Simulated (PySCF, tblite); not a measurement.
**PhSCF3: infrared bands and NMR shifts**

What infrared bands and NMR shifts should PhSCF3 (`FC(F)(F)Sc1ccccc1`) show?

Programs: tblite 0.8.0 and PySCF 2.14.0, with density-fitted response routines of our own. Each step states its level of theory. These are calculated values for one molecule in the gas phase, unless marked as measured. Atoms are numbered from 0 throughout.

### 1 Starting geometry

16 atoms, charge 0, multiplicity 1; geometry from: GFN2-xTB.

Bonds of the start (Å): F0–C1 1.34, C1–F2 1.34, C1–F3 1.33, C1–S4 1.82, S4–C5 1.80, C5–C6 1.38, C6–C7 1.38, C7–C8 1.39, C8–C9 1.39, C9–C10 1.38, C10–C5 1.38, C6–H11 1.08, C7–H12 1.08, C8–H13 1.08, C9–H14 1.08, C10–H15 1.08.

### 2 Harmonic vibrations with GFN2-xTB

Job settings and geometry (Å):

```
{"job": {"kind": "ir", "xc": "GFN2-xTB", "basis": "xTB"}, "charge": 0, "multiplicity": 1}
F      2.493257     1.362814     0.446646
C      2.751663     0.144641    -0.038376
F      2.428278     0.174104    -1.334514
F      4.061601    -0.052726     0.045844
S      1.845967    -1.155994     0.863901
C      0.205965    -0.571411     0.413550
C     -0.429170     0.357186     1.219778
C     -1.681705     0.817467     0.851971
C     -2.284164     0.346910    -0.303196
C     -1.639594    -0.588466    -1.095952
C     -0.387456    -1.057381    -0.738643
H      0.053793     0.716569     2.115030
H     -2.185579     1.544115     1.470573
H     -3.259784     0.711232    -0.587249
H     -2.109899    -0.955916    -1.994913
H      0.129229    -1.784198    -1.345862
```

**Question.** This job is followed by: GIAO PBE0/pcSseg-1 NMR shielding, non-relativistic, gas phase. Predict these results of the whole session: strongest single infrared mode (GFN2-xTB); zero-point energy (GFN2-xTB); 13C shifts against TMS (PBE0/pcSseg-1, means over atoms taken as alike); 1H shifts against TMS (PBE0/pcSseg-1, means over atoms taken as alike); 19F shifts against CFCl3 (PBE0/pcSseg-1, means over atoms taken as alike); 33S shifts against CS2 (PBE0/pcSseg-1).

As calculated:

| quantity | value |
| --- | --- |
| strongest single infrared mode (GFN2-xTB) | 1095 cm⁻¹, 271 km/mol |
| zero-point energy (GFN2-xTB) | 63.8 kcal/mol |
| 13C shifts against TMS (PBE0/pcSseg-1, means over atoms taken as alike) | 144.5, 141.7, 136.7, 135.0, 134.5 ppm |
| 1H shifts against TMS (PBE0/pcSseg-1, means over atoms taken as alike) | 8.21, 7.83, 7.76 ppm |
| 19F shifts against CFCl3 (PBE0/pcSseg-1, means over atoms taken as alike) | -57.6 ppm |
| 33S shifts against CS2 (PBE0/pcSseg-1) | 169 ppm |
| measured, and computed on the same scale | F0 δ -43.2, -57.6 ppm |

**Reading.** No mode is imaginary among the 42: a minimum at this level. The strongest single mode, at 1095 cm⁻¹, moves mainly C1. Unscaled tight-binding wavenumbers are off by several per cent, some by more. Its intensities can rank the bands wrongly. At PBE0/pcSseg-1: The widest tensor belongs to S4: span 429 ppm, with a paramagnetic part of -720 ppm. The one measured 19F shift is missed by -14.4 ppm (computed less measured, unscaled). Vibration, temperature and solvent are missing from the calculation, and it holds one conformer, so part of the miss against the measured shifts is not the functional's. NICS(1)zz of -29 ppm above the planar ring from C5 marks a diatropic (aromatic) ring current.

**Sources of the measured values.**

G. Saielli, R. Bini, A. Bagno, Computational 19F NMR. 2. Organic compounds, RSC Adv. 2014, ESI (exp. from Berger-Braun-Kalinowski 1994 and Everett 1995) reports: 19F shift of F0, F2, F3 against CFCl3 (phase not stated) -43.2 ppm.

Run time: one of the runs behind this, the PBE0/pcSseg-1 NMR shielding run (16 atoms in its input), needed 49 s on one thread (processor not recorded).
